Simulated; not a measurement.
# NaB: from a guess to a relaxed structure, part 2 of 3

The task: take a trial cell of NaB to zero force and stress.

DFT PBE, scalar-relativistic, plane waves, PAW.

**3. A loose first relaxation**

Input file input.yaml:

```yaml
crystal:
  lattice:
    - [2.85855125, 0.0, 0.0]
    - [0.0, 4.72723456, 0.0]
    - [0.0, 0.0, 10.43183173]
  atoms:
    - { symbol: Na, position: [0.0, 0.0, 0.05599] }
    - { symbol: Na, position: [0.5, 0.0, 0.78572901] }
    - { symbol: Na, position: [0.0, 0.5, 0.21427099] }
    - { symbol: Na, position: [0.5, 0.5, 0.94401] }
    - { symbol: B, position: [0.0, 0.0, 0.53548202] }
    - { symbol: B, position: [0.5, 0.0, 0.31729503] }
    - { symbol: B, position: [0.0, 0.5, 0.68270497] }
    - { symbol: B, position: [0.5, 0.5, 0.46451798] }
basis:
  ecutwfc: 420
kpoints:
  mp_grid: { grid: [6, 4, 2] }
hamiltonian:
  xc: pbe
scf:
  occupations: { method: gaussian, width: 0.1 }
  lower_state_search: "off"
output:
  forces: true
  stress: true
  eigenvalues: true
relax:
  adjacent_minimum: "off"
  f_tol: 0.04
  max_steps: 70
  cell: { stress_tol: 0.4 }
```

Run with:

```console
$ dft run input.yaml --threads 1 --pin off --max-ram 2560MiB --backend cpu --events-out ev --progress --plain --runs-dir out
```

The log of the run:

```text
Warning: RAYON_NUM_THREADS=1 ignored (pool sized by the plan → 1); use --threads N
Engine: dft, aarch64-unknown-linux-gnu
Pseudopotentials: kind: paw
Pseudopotential: Na, paw, valence charge 9, recommended cutoff 420 eV (normal), Na.paw
Pseudopotential: B, paw, valence charge 3, recommended cutoff 420 eV (normal), B.paw
Functional definition: PBE
  parameter kappa = 0.804
  parameter beta = 0.06672455060314922
  exchange = pbe_x(kappa = kappa, mu = beta*pi^2/3)
  correlation = pbe_c(beta = beta)
Crystal: 8 atoms, lattice volume = 140.966 Å³
Basis set: ecut = 420 eV, 2753 PW (Γ), exchange–correlation on 40×64×144 points (8 copies of the dense FFT grid, shifted against one another)
Bands: 32, of which v1, the nominal top of the filled ones, is band 24 counted from 1 (23 counted from 0)
Symmetry: 8 space group operations
Space group: Pmmn (ITA 59), of the structure as read, at distance tolerance 5.2e-5 Å
k-points: 24 of 48
Non-local potential: Na, projectors of the file, l = 0: 3, l = 1: 2, l = 2: 1
Non-local potential: B, projectors of the file, l = 0: 2, l = 1: 2, l = 2: 1
PAW form: soft (Blöchl's): semilocal exchange-correlation on the pseudo side does not see the compensation charge
PAW one-centre angular grid: Na, 110 points (default); XC on 64 Gauss nodes
PAW one-centre angular grid: B, 110 points (default); XC on 64 Gauss nodes
Initial density: superposition of atomic densities (neutral atoms: chi_scale 0, normalization atom), corrected by the library's trained network
Initial wavefunctions: pseudopotential atomic-orbital guess
Functional: x = pbe(κ = 0.804, μ = 0.2195149727645171), c = pbe(β = 0.06672455060314922)
SCF iter   1: F=—  HF=-6555.218984 eV  |F-HF|=—  |Δ(HF+E_count)|=         —  Δρ=3.33e-3  dr2=3.54e-2  ethr=1.77e-3  ⟨swp⟩=5.9  Hψ=2929  notcnv=0
preconditioner: auto → Kerker (q_TF=auto, 2.280 Å⁻¹)  [metal: Δε(μ)=0.009 eV  Ē_g=5.518 eV  σ=0.100 eV  W_gap=0.05  n_scr=26 (ndim 8)  ℏωp=12.5 eV  f_vac=0.000  D(μ)=5.28/eV (n_scr^D=36)]
SCF iter   2: F=—  HF=-6555.211711 eV  |F-HF|=—  |Δ(HF+E_count)|=   7.27e-3  Δρ=1.84e-3  dr2=8.16e-3  ethr=7.37e-5  ⟨swp⟩=1.0  Hψ=961  notcnv=0
SCF iter   3: F=—  HF=-6555.210273 eV  |F-HF|=—  |Δ(HF+E_count)|=   1.44e-3  Δρ=7.44e-4  dr2=1.83e-3  ethr=1.70e-5  ⟨swp⟩=2.0  Hψ=863  notcnv=0
SCF iter   4: F=—  HF=-6555.210085 eV  |F-HF|=—  |Δ(HF+E_count)|=   1.88e-4  Δρ=2.40e-4  dr2=1.08e-4  ethr=3.81e-6  ⟨swp⟩=2.0  Hψ=818  notcnv=0
SCF iter   5: F=—  HF=-6555.210096 eV  |F-HF|=—  |Δ(HF+E_count)|=   1.06e-5  Δρ=7.82e-5  dr2=1.34e-5  ethr=2.25e-7  ⟨swp⟩=2.4  Hψ=989  notcnv=0
SCF iter   6: F=—  HF=-6555.210098 eV  |F-HF|=—  |Δ(HF+E_count)|=   2.34e-6  Δρ=2.67e-5  dr2=1.68e-6  ethr=2.80e-8  ⟨swp⟩=2.0  Hψ=1211  notcnv=0
SCF iter   7: F=—  HF=-6555.210098 eV  |F-HF|=—  |Δ(HF+E_count)|=   4.37e-7  Δρ=1.05e-5  dr2=1.60e-7  ethr=3.51e-9  ⟨swp⟩=2.0  Hψ=1209  notcnv=0
SCF iter   8: F=-6555.210098 eV  HF=-6555.210098 eV  |F-HF|=1.09e-8  |Δ(HF+E_count)|=   5.78e-8  Δρ=2.99e-6  dr2=1.69e-8  ethr=2.08e-10  ⟨swp⟩=7.9  Hψ=2781  notcnv=0
SCF 1 converged in 8 iterations: F = -6555.210098 eV  dr2 = 1.69e-8
relax step   1: F+E_penalty+E_count = -6555.21009780 eV  Δ(F+E_penalty+E_count) = +0.000e0 eV  max|allowed force component| = 1.672e0 eV/Å  Δτ_max = 0.0000 Å  P = -5.411 GPa  Ω = 140.966 Å³  (8 SCF iters, dr2 threshold 1.00e-7 eV, accepted)
Crystal: 8 atoms, lattice volume = 133.367 Å³
Basis set: ecut = 420 eV, 2615 PW (Γ), exchange–correlation on 40×64×144 points (8 copies of the dense FFT grid, shifted against one another)
Initial density: handed on by an earlier stage of this run
Initial wavefunctions: those handed on with the density
iter 1 solved again at ethr=1.25e-3 eV; its pass at ethr=3.10e-3 eV (dr2=6.02e-1 eV) is discarded
SCF iter   1: F=—  HF=-6557.434037 eV  |F-HF|=—  |Δ(HF+E_count)|=         —  Δρ=1.28e-2  dr2=6.03e-1  ethr=1.25e-3  ⟨swp⟩=1.1  Hψ=4101  notcnv=0
preconditioner: auto → Resta (q_TF=auto, 2.301 Å⁻¹)  ε∞=5.6  [insulator: Δε(μ)=0.143 eV  Ē_g=6.018 eV  σ=0.100 eV  W_gap=0.52  n_scr=22 (ndim 8)  ℏωp=12.9 eV  f_vac=0.000  D(μ)=2.23/eV (n_scr^D=10)  ε∞_Penn≈5.6]
SCF iter   2: F=—  HF=-6557.333640 eV  |F-HF|=—  |Δ(HF+E_count)|=   1.00e-1  Δρ=5.30e-3  dr2=4.58e-2  ethr=1.25e-3  ⟨swp⟩=2.2  Hψ=1124  notcnv=0  defer=2
preconditioner: auto → Kerker (q_TF=auto, 2.301 Å⁻¹)  [metal: Δε(μ)=0.104 eV  Ē_g=5.962 eV  σ=0.100 eV  W_gap=0.44  n_scr=22 (ndim 8)  ℏωp=12.9 eV  f_vac=0.000  D(μ)=2.44/eV (n_scr^D=10)]
SCF iter   3: F=—  HF=-6557.326323 eV  |F-HF|=—  |Δ(HF+E_count)|=   7.32e-3  Δρ=2.31e-3  dr2=2.39e-2  ethr=9.54e-5  ⟨swp⟩=1.4  Hψ=886  notcnv=0  defer=2
SCF iter   4: F=—  HF=-6557.324099 eV  |F-HF|=—  |Δ(HF+E_count)|=   2.22e-3  Δρ=9.91e-4  dr2=2.92e-3  ethr=4.98e-5  ⟨swp⟩=1.7  Hψ=773  notcnv=0  defer=2
SCF iter   5: F=—  HF=-6557.323741 eV  |F-HF|=—  |Δ(HF+E_count)|=   3.58e-4  Δρ=3.98e-4  dr2=1.12e-3  ethr=6.09e-6  ⟨swp⟩=1.2  Hψ=732  notcnv=0  defer=2
SCF iter   6: F=—  HF=-6557.323621 eV  |F-HF|=—  |Δ(HF+E_count)|=   1.20e-4  Δρ=8.65e-5  dr2=4.85e-5  ethr=2.34e-6  ⟨swp⟩=1.6  Hψ=744  notcnv=0  defer=2
SCF iter   7: F=—  HF=-6557.323562 eV  |F-HF|=—  |Δ(HF+E_count)|=   5.91e-5  Δρ=2.52e-5  dr2=2.35e-6  ethr=1.01e-7  ⟨swp⟩=1.6  Hψ=790  notcnv=0  defer=4
SCF iter   8: F=-6557.323562 eV  HF=-6557.323562 eV  |F-HF|=1.55e-7  |Δ(HF+E_count)|=   2.70e-7  Δρ=1.00e-5  dr2=2.07e-7  ethr=1.67e-9  ⟨swp⟩=7.4  Hψ=3160  notcnv=0
the search or the solves at the SCF's close seem to have found levels that the self-consistency loop had missed (the run counts 1). By its estimate they hold under 1e-12 electrons; where the run keeps them, the occupations were computed again with them
SCF 2 converged in 8 iterations: F = -6557.323562 eV  dr2 = 2.07e-7
relax step   2: F+E_penalty+E_count = -6557.32356168 eV  Δ(F+E_penalty+E_count) = -2.113e0 eV  max|allowed force component| = 2.287e0 eV/Å  Δτ_max = 0.1960 Å  P = -6.289 GPa  Ω = 133.367 Å³  energy of the carried Pulay correction = +2.274e-3 eV  (8 SCF iters, dr2 threshold 8.00e-7 eV, accepted)
Crystal: 8 atoms, lattice volume = 126.964 Å³
Basis set: ecut = 420 eV, 2455 PW (Γ), exchange–correlation on 40×64×144 points (8 copies of the dense FFT grid, shifted against one another)
iter 1 solved again at ethr=9.08e-4 eV; its pass at ethr=3.10e-3 eV (dr2=4.36e-1 eV) is discarded
SCF iter   1: F=—  HF=-6559.602223 eV  |F-HF|=—  |Δ(HF+E_count)|=         —  Δρ=1.15e-2  dr2=4.38e-1  ethr=9.08e-4  ⟨swp⟩=1.0  Hψ=4186  notcnv=0
preconditioner: auto → Kerker (q_TF=auto, 2.320 Å⁻¹)  [metal: Δε(μ)=0.008 eV  Ē_g=6.517 eV  σ=0.100 eV  W_gap=0.05  n_scr=18 (ndim 8)  ℏωp=13.2 eV  f_vac=0.000  D(μ)=3.92/eV (n_scr^D=26)]
SCF iter   2: F=—  HF=-6559.555234 eV  |F-HF|=—  |Δ(HF+E_count)|=   4.70e-2  Δρ=5.80e-3  dr2=1.00e-1  ethr=9.08e-4  ⟨swp⟩=2.0  Hψ=876  notcnv=0
SCF iter   3: F=—  HF=-6559.541789 eV  |F-HF|=—  |Δ(HF+E_count)|=   1.34e-2  Δρ=9.88e-4  dr2=5.12e-3  ethr=2.09e-4  ⟨swp⟩=1.5  Hψ=790  notcnv=0
SCF iter   4: F=—  HF=-6559.541380 eV  |F-HF|=—  |Δ(HF+E_count)|=   4.09e-4  Δρ=3.02e-4  dr2=4.42e-4  ethr=1.07e-5  ⟨swp⟩=1.4  Hψ=861  notcnv=0
SCF iter   5: F=—  HF=-6559.541281 eV  |F-HF|=—  |Δ(HF+E_count)|=   9.86e-5  Δρ=1.11e-4  dr2=2.35e-5  ethr=9.21e-7  ⟨swp⟩=1.5  Hψ=768  notcnv=0
SCF iter   6: F=—  HF=-6559.541278 eV  |F-HF|=—  |Δ(HF+E_count)|=   3.92e-6  Δρ=3.08e-5  dr2=6.01e-6  ethr=4.90e-8  ⟨swp⟩=2.2  Hψ=1244  notcnv=0
SCF iter   7: F=-6559.541276 eV  HF=-6559.541277 eV  |F-HF|=5.56e-7  |Δ(HF+E_count)|=   6.23e-7  Δρ=1.06e-5  dr2=6.74e-7  ethr=1.67e-9  ⟨swp⟩=5.2  Hψ=3266  notcnv=0
SCF 3 converged in 7 iterations: F = -6559.541276 eV  dr2 = 6.74e-7
relax step   3: F+E_penalty+E_count = -6559.54127639 eV  Δ(F+E_penalty+E_count) = -2.218e0 eV  max|allowed force component| = 2.453e0 eV/Å  Δτ_max = 0.1949 Å  P = -5.811 GPa  Ω = 126.964 Å³  energy of the carried Pulay correction = +4.291e-3 eV  (7 SCF iters, dr2 threshold 8.00e-7 eV, accepted)
[... from here on, the SCF cycles and remarks between the steps are left out ...]
relax step   4: F+E_penalty+E_count = -6561.29136868 eV  Δ(F+E_penalty+E_count) = -1.750e0 eV  max|allowed force component| = 2.125e0 eV/Å  Δτ_max = 0.1962 Å  P = -2.107 GPa  Ω = 121.414 Å³  energy of the carried Pulay correction = +6.119e-3 eV  (8 SCF iters, dr2 threshold 8.00e-7 eV, accepted)
relax step   5: F+E_penalty+E_count = -6562.75087594 eV  Δ(F+E_penalty+E_count) = -1.460e0 eV  max|allowed force component| = 1.698e0 eV/Å  Δτ_max = 0.1951 Å  P = +4.151 GPa  Ω = 119.169 Å³  energy of the carried Pulay correction = +6.880e-3 eV  (8 SCF iters, dr2 threshold 8.00e-7 eV, accepted)
relax step   6: F+E_penalty+E_count = -6564.58231640 eV  Δ(F+E_penalty+E_count) = -1.831e0 eV  max|allowed force component| = 1.265e0 eV/Å  Δτ_max = 0.1728 Å  P = +5.841 GPa  Ω = 121.189 Å³  energy of the carried Pulay correction = +6.194e-3 eV  (7 SCF iters, dr2 threshold 8.00e-7 eV, accepted)
relax step   7: F+E_penalty+E_count = -6565.47669286 eV  Δ(F+E_penalty+E_count) = -8.944e-1 eV  max|allowed force component| = 4.997e-1 eV/Å  Δτ_max = 0.1433 Å  P = +3.859 GPa  Ω = 126.175 Å³  energy of the carried Pulay correction = +4.546e-3 eV  (7 SCF iters, dr2 threshold 8.00e-7 eV, accepted)
relax step   8: F+E_penalty+E_count = -6565.70847212 eV  Δ(F+E_penalty+E_count) = -2.318e-1 eV  max|allowed force component| = 1.907e-1 eV/Å  Δτ_max = 0.0670 Å  P = +2.996 GPa  Ω = 130.064 Å³  energy of the carried Pulay correction = +3.302e-3 eV  (7 SCF iters, dr2 threshold 8.00e-7 eV, accepted)
relax step   9: F+E_penalty+E_count = -6565.90080554 eV  Δ(F+E_penalty+E_count) = -1.923e-1 eV  max|allowed force component| = 1.840e-1 eV/Å  Δτ_max = 0.0783 Å  P = +1.202 GPa  Ω = 138.671 Å³  energy of the carried Pulay correction = +6.736e-4 eV  (7 SCF iters, dr2 threshold 8.00e-7 eV, accepted)
relax step  10: F+E_penalty+E_count = -6566.06539946 eV  Δ(F+E_penalty+E_count) = -1.646e-1 eV  max|allowed force component| = 3.859e-1 eV/Å  Δτ_max = 0.1428 Å  P = +0.263 GPa  Ω = 146.687 Å³  energy of the carried Pulay correction = -1.633e-3 eV  (8 SCF iters, dr2 threshold 8.00e-7 eV, accepted)
relax step  11: F+E_penalty+E_count = -6566.38455782 eV  Δ(F+E_penalty+E_count) = -3.192e-1 eV  max|allowed force component| = 5.388e-1 eV/Å  Δτ_max = 0.1979 Å  P = +0.244 GPa  Ω = 151.265 Å³  energy of the carried Pulay correction = -2.894e-3 eV  (7 SCF iters, dr2 threshold 8.00e-7 eV, accepted)
relax step  12: F+E_penalty+E_count = -6566.71787509 eV  Δ(F+E_penalty+E_count) = -3.333e-1 eV  max|allowed force component| = 4.289e-1 eV/Å  Δτ_max = 0.1985 Å  P = +0.528 GPa  Ω = 155.674 Å³  energy of the carried Pulay correction = -4.071e-3 eV  (8 SCF iters, dr2 threshold 8.00e-7 eV, accepted)
relax step  13: F+E_penalty+E_count = -6567.07585568 eV  Δ(F+E_penalty+E_count) = -3.580e-1 eV  max|allowed force component| = 5.653e-1 eV/Å  Δτ_max = 0.1939 Å  P = +0.646 GPa  Ω = 159.814 Å³  energy of the carried Pulay correction = -5.145e-3 eV  (8 SCF iters, dr2 threshold 8.00e-7 eV, accepted)
relax step  14: F+E_penalty+E_count = -6567.33177920 eV  Δ(F+E_penalty+E_count) = -2.559e-1 eV  max|allowed force component| = 2.522e-1 eV/Å  Δτ_max = 0.1949 Å  P = +0.444 GPa  Ω = 165.684 Å³  energy of the carried Pulay correction = -6.620e-3 eV  (8 SCF iters, dr2 threshold 8.00e-7 eV, accepted)
relax step  15: F+E_penalty+E_count = -6567.51268440 eV  Δ(F+E_penalty+E_count) = -1.809e-1 eV  max|allowed force component| = 1.739e-1 eV/Å  Δτ_max = 0.2000 Å  P = +0.549 GPa  Ω = 167.687 Å³  energy of the carried Pulay correction = -7.110e-3 eV  (6 SCF iters, dr2 threshold 8.00e-7 eV, accepted)
relax step  16: F+E_penalty+E_count = -6567.63492768 eV  Δ(F+E_penalty+E_count) = -1.222e-1 eV  max|allowed force component| = 1.218e-2 eV/Å  Δτ_max = 0.1946 Å  P = +0.249 GPa  Ω = 171.189 Å³  energy of the carried Pulay correction = -7.952e-3 eV  (7 SCF iters, dr2 threshold 8.00e-7 eV, accepted)
relax step  17: F+E_penalty+E_count = -6567.65889773 eV  Δ(F+E_penalty+E_count) = -2.397e-2 eV  max|allowed force component| = 3.544e-2 eV/Å  Δτ_max = 0.1189 Å  P = -0.084 GPa  Ω = 177.092 Å³  energy of the carried Pulay correction = -9.331e-3 eV  (7 SCF iters, dr2 threshold 8.00e-7 eV, accepted)
relax step  18: F+E_penalty+E_count = -6567.66352367 eV  Δ(F+E_penalty+E_count) = -4.626e-3 eV  max|allowed force component| = 2.053e-2 eV/Å  Δτ_max = 0.0424 Å  P = -0.031 GPa  Ω = 174.996 Å³  energy of the carried Pulay correction = -8.847e-3 eV  (8 SCF iters, accepted)
Basis set: ecut = 420 eV, 3427 PW (Γ), exchange–correlation on 48×72×150 points (8 copies of the dense FFT grid, shifted against one another)
Initial wavefunctions: pseudopotential atomic-orbital guess (no wavefunctions were taken with the density)
iter 1 solved again at ethr=8.98e-7 eV; its pass at ethr=3.10e-3 eV (dr2=4.31e-4 eV) is discarded
SCF iter   1: F=—  HF=-6567.675431 eV  |F-HF|=—  |Δ(HF+E_count)|=         —  Δρ=7.18e-4  dr2=4.12e-4  ethr=8.98e-7  ⟨swp⟩=2.4  Hψ=4950  notcnv=0
preconditioner: auto → LDOS  [metal: Δε(μ)=0.024 eV  Ē_g=7.412 eV  σ=0.100 eV  W_gap=0.13  n_scr=26 (ndim 8)  ℏωp=11.2 eV  f_vac=0.092  D(μ)=4.46/eV (n_scr^D=26)  β→1.0]
SCF iter   2: F=—  HF=-6567.694884 eV  |F-HF|=—  |Δ(HF+E_count)|=   1.95e-2  Δρ=1.27e-4  dr2=1.80e-4  ethr=8.59e-7  ⟨swp⟩=2.6  Hψ=1395  notcnv=0
SCF iter   3: F=—  HF=-6567.694839 eV  |F-HF|=—  |Δ(HF+E_count)|=   4.44e-5  Δρ=5.97e-5  dr2=3.75e-5  ethr=3.75e-7  ⟨swp⟩=1.0  Hψ=768  notcnv=0
SCF iter   4: F=—  HF=-6567.694649 eV  |F-HF|=—  |Δ(HF+E_count)|=   1.90e-4  Δρ=3.73e-5  dr2=5.57e-6  ethr=7.81e-8  ⟨swp⟩=2.4  Hψ=1107  notcnv=0
SCF iter   5: F=—  HF=-6567.694648 eV  |F-HF|=—  |Δ(HF+E_count)|=   8.53e-7  Δρ=6.20e-6  dr2=1.84e-7  ethr=1.16e-8  ⟨swp⟩=2.2  Hψ=1285  notcnv=0
SCF iter   6: F=—  HF=-6567.694652 eV  |F-HF|=—  |Δ(HF+E_count)|=   3.81e-6  Δρ=1.84e-6  dr2=2.63e-8  ethr=3.83e-10  ⟨swp⟩=2.8  Hψ=1300  notcnv=0
SCF iter   7: F=-6567.694652 eV  HF=-6567.694652 eV  |F-HF|=1.17e-10  |Δ(HF+E_count)|=   6.65e-9  Δρ=4.56e-7  dr2=3.25e-10  ethr=1.07e-11  ⟨swp⟩=6.2  Hψ=2876  notcnv=0
SCF 19 converged in 7 iterations: F = -6567.694652 eV  dr2 = 3.25e-10
relax step  19: F+E_penalty+E_count = -6567.69465219 eV  Δ(F+E_penalty+E_count) = -3.113e-2 eV  max|allowed force component| = 2.066e-2 eV/Å  Δτ_max = 0.0000 Å  P = +0.210 GPa  Ω = 174.996 Å³  stress off target by 3.17e-1 GPa  SCF on the basis re-selected at this cell (its energy is not comparable with the rows above)  (7 SCF iters)
basis re-selected at this cell: Δ(F+E_penalty+E_count) = -3.113e-2 eV, ΔP = +0.241 GPa vs the last step (what re-selecting the basis moved, of the pressure what is left beyond the Pulay correction that the steps carried, after the strain that the cell walked since its last selection, with what the two solves' SCF thresholds leave and, on support functions, any second-order correction that the steps lacked; it is no measure of the basis error at this ecutwfc). The dense FFT grid was sized anew with the basis: this SCF ran on 24×36×75 points, the steps before it on 20×32×72, so part of this shift can come from that change (see relax.cell in the input reference). This SCF's stress stands 3.17e-1 GPa from its target on what of the cell is left free (relax.cell.stress_tol is 4.00e-1 GPa) and its largest allowed force component is 2.07e-2 eV/Å (relax.f_tol is 4.00e-2 eV/Å): within both
SCF converged after 7 iterations
Free energy (F): -6567.694652 eV
Harris-Foulkes:  -6567.694652 eV  (|F-HF|=1.17e-10)
Internal energy: -6567.672590 eV  (E = F + TS)
E sigma→0 (E₀):  -6567.683621 eV
Entropy (-TS):   -0.022062 eV (-2.758 meV/atom)
Fermi energy:    2.716901 eV
--- Per-component energies (eV) ---
  E_band       = -952.395982
  E_kinetic    = 667.295009
  E_local      = -6353.140534  (includes V_loc(G=0)·N_el)
  E_nonlocal   = 511.393178
  E_hartree    = 2369.107334
  E_xc         = -279.447271
  E_vxc        = -346.018011  (∫ρ·V_xc dr)
  E_paw        = -1367.235641  (= ΣΔE_a)
  E_vpaw       = -170.140352  (= ΣTr[D̂ρ^β])
  E_aug_tail   = -0.000145  (compensation charges beyond the density's cutoff)
  E_ewald      = -2115.644521
  E_smearing   = -0.022062  (= −TS)
  E_closure    = -0.000000  (closes the sum)
  Σ components = -6567.694652   (vs F -6567.694652, Δ=0.00e0)
--- Forces (eV/Å), atoms counted from 1 ---
  atom   1  Na     0.00000000     0.00000000     0.02065761
  atom   2  Na     0.00000000     0.00000000     0.00031087
  atom   3  Na     0.00000000     0.00000000    -0.00031087
  atom   4  Na     0.00000000     0.00000000    -0.02065761
  atom   5  B      0.00000000     0.00000000    -0.01162853
  atom   6  B      0.00000000     0.00000000    -0.00177834
  atom   7  B      0.00000000     0.00000000     0.00177834
  atom   8  B      0.00000000     0.00000000     0.01162853
  max |Σ_I F_I| component: 0.00e0 eV/Å
--- Stress (GPa, compression-positive) ---
        0.151370       0.000000       0.000000
        0.000000       0.316685       0.000000
        0.000000       0.000000       0.163335
  P = ⅓ Tr σ = 0.2105 GPa (2.105 kbar)
--- Band table (eV; the first three rows and the last of 24) ---
  k-point 0: bands = ["-50.2959", "-50.2954", "-49.7124", "-49.7102", "-22.2284", "-22.2208", "-22.2020", "-22.2003", "-22.1831", "-22.1748", "-21.6355", "-21.6309", "-21.6245", "-21.6218", "-21.6187", "-21.5923", "-6.9414", "-6.6325", "-0.9855", "-0.5490", "-0.5223", "-0.0499", "0.0030", "0.3317", "1.0137", "4.2473", "4.8178", "5.4893", "6.0452", "7.1159", "7.8322", "8.2542"]
  k-point 1: bands = ["-50.2959", "-50.2954", "-49.7124", "-49.7102", "-22.2284", "-22.2208", "-22.2020", "-22.2003", "-22.1831", "-22.1747", "-21.6355", "-21.6309", "-21.6245", "-21.6218", "-21.6187", "-21.5923", "-6.9396", "-6.6348", "-0.8584", "-0.5491", "-0.5222", "-0.3104", "-0.0488", "0.3300", "1.3513", "3.6310", "5.0494", "6.1464", "6.2838", "6.6487", "7.5294", "7.8712"]
  k-point 2: bands = ["-50.2958", "-50.2954", "-49.7121", "-49.7105", "-22.2278", "-22.2225", "-22.2017", "-22.2005", "-22.1815", "-22.1757", "-21.6361", "-21.6307", "-21.6299", "-21.6254", "-21.6087", "-21.5944", "-6.8417", "-6.6169", "-0.8966", "-0.6320", "-0.5454", "-0.5264", "-0.1225", "0.1660", "1.4553", "3.8898", "4.6944", "5.7517", "6.3085", "6.3591", "7.9424", "9.1178"]
  k-point 23: bands = ["-50.2888", "-50.2888", "-49.7044", "-49.7044", "-22.3048", "-22.3048", "-22.2133", "-22.2133", "-22.1662", "-22.1662", "-21.7325", "-21.7325", "-21.6161", "-21.6161", "-21.5928", "-21.5928", "-4.3286", "-4.3286", "-4.2814", "-4.2814", "2.6550", "2.6550", "2.7918", "2.7918", "3.5633", "3.5633", "3.6861", "3.6861", "5.7389", "5.7389", "6.2592", "6.2592"]
--- Relaxed structure (18 steps of the walk, 18 accepted, 1 SCFs on fresh bases) ---
  F+E_penalty+E_count = -6567.69465219 eV   max|allowed force component| = 2.066e-2 eV/Å   (the final SCF, on the basis selected at the relaxed cell)
  cell:  # Å, volume = 174.9962 Å³
    - [3.1222021538364477, 0.0, 0.0]
    - [0.0, 5.024765072624811, 0.0]
    - [0.0, 0.0, 11.154547394490269]
  atoms:
    - { symbol: Na, position: [1.1886734479526663e-34, 8.367552826735546e-37, 0.11652811522752483] }
    - { symbol: Na, position: [0.5, -4.64380532063258e-36, 0.5912286101864499] }
    - { symbol: Na, position: [1.0570829465533536e-34, 0.49999999999999994, 0.40877138981354966] }
    - { symbol: Na, position: [0.5, 0.49999999999999994, 0.8834718847724754] }
    - { symbol: B, position: [2.6227631810150507e-35, 1.960717802044867e-36, 0.34770353763182427] }
    - { symbol: B, position: [0.5, 1.0058469891276459e-36, 0.3427804455125546] }
    - { symbol: B, position: [-4.490772592441669e-34, 0.49999999999999994, 0.6572195544874448] }
    - { symbol: B, position: [0.5, 0.49999999999999994, 0.6522964623681756] }
```

Wall time 4.1 min (1 thread of Arm Neoverse N1, shared host); peak memory 0.42 GiB.

Step by step:

| step | E - E(step 1) (eV/cell) | largest force component (eV/Å) | pressure (GPa) | volume (Å³) |
| --- | --- | --- | --- | --- |
| 1 | 0.0000 | 1.6724 | -5.41 | 140.97 |
| 2 | -2.1135 | 2.2868 | -6.29 | 133.37 |
| 3 | -4.3312 | 2.4532 | -5.81 | 126.96 |
| 4 | -6.0813 | 2.1247 | -2.11 | 121.41 |
| 5 | -7.5408 | 1.6983 | 4.15 | 119.17 |
| 6 | -9.3722 | 1.2653 | 5.84 | 121.19 |
| 7 | -10.2666 | 0.4997 | 3.86 | 126.17 |
| 8 | -10.4984 | 0.1907 | 3.00 | 130.06 |
| 9 | -10.6907 | 0.1840 | 1.20 | 138.67 |
| 10 | -10.8553 | 0.3859 | 0.26 | 146.69 |
| 11 | -11.1745 | 0.5388 | 0.24 | 151.26 |
| 12 | -11.5078 | 0.4289 | 0.53 | 155.67 |
| 13 | -11.8658 | 0.5653 | 0.65 | 159.81 |
| 14 | -12.1217 | 0.2522 | 0.44 | 165.68 |
| 15 | -12.3026 | 0.1739 | 0.55 | 167.69 |
| 16 | -12.4248 | 0.0122 | 0.25 | 171.19 |
| 17 | -12.4488 | 0.0354 | -0.08 | 177.09 |
| 18 | -12.4534 | 0.0205 | -0.03 | 175.00 |
| 19 | -12.4846 | 0.0207 | 0.21 | 175.00 |

Step 1 is the start. Step 19 repeats the geometry before it on a plane-wave basis chosen anew for that cell, so its energy need not be comparable with the rows above.

|  | before | after | change |
| --- | --- | --- | --- |
| a (Å) | 2.859 | 3.122 | +9.2 % |
| b (Å) | 4.727 | 5.025 | +6.3 % |
| c (Å) | 10.432 | 11.155 | +6.9 % |
| volume (Å³/atom) | 17.62 | 21.87 | +24.1 % |
| shortest distance (Å) | 2.688 | 1.562 | -41.9 % |
| space group (0.01 Å) | Pmmn | Pmmn | same |

Forces and stress were held to the start's 8 operations: a distortion of lower symmetry was not tested.

[end of part 2 of 3]
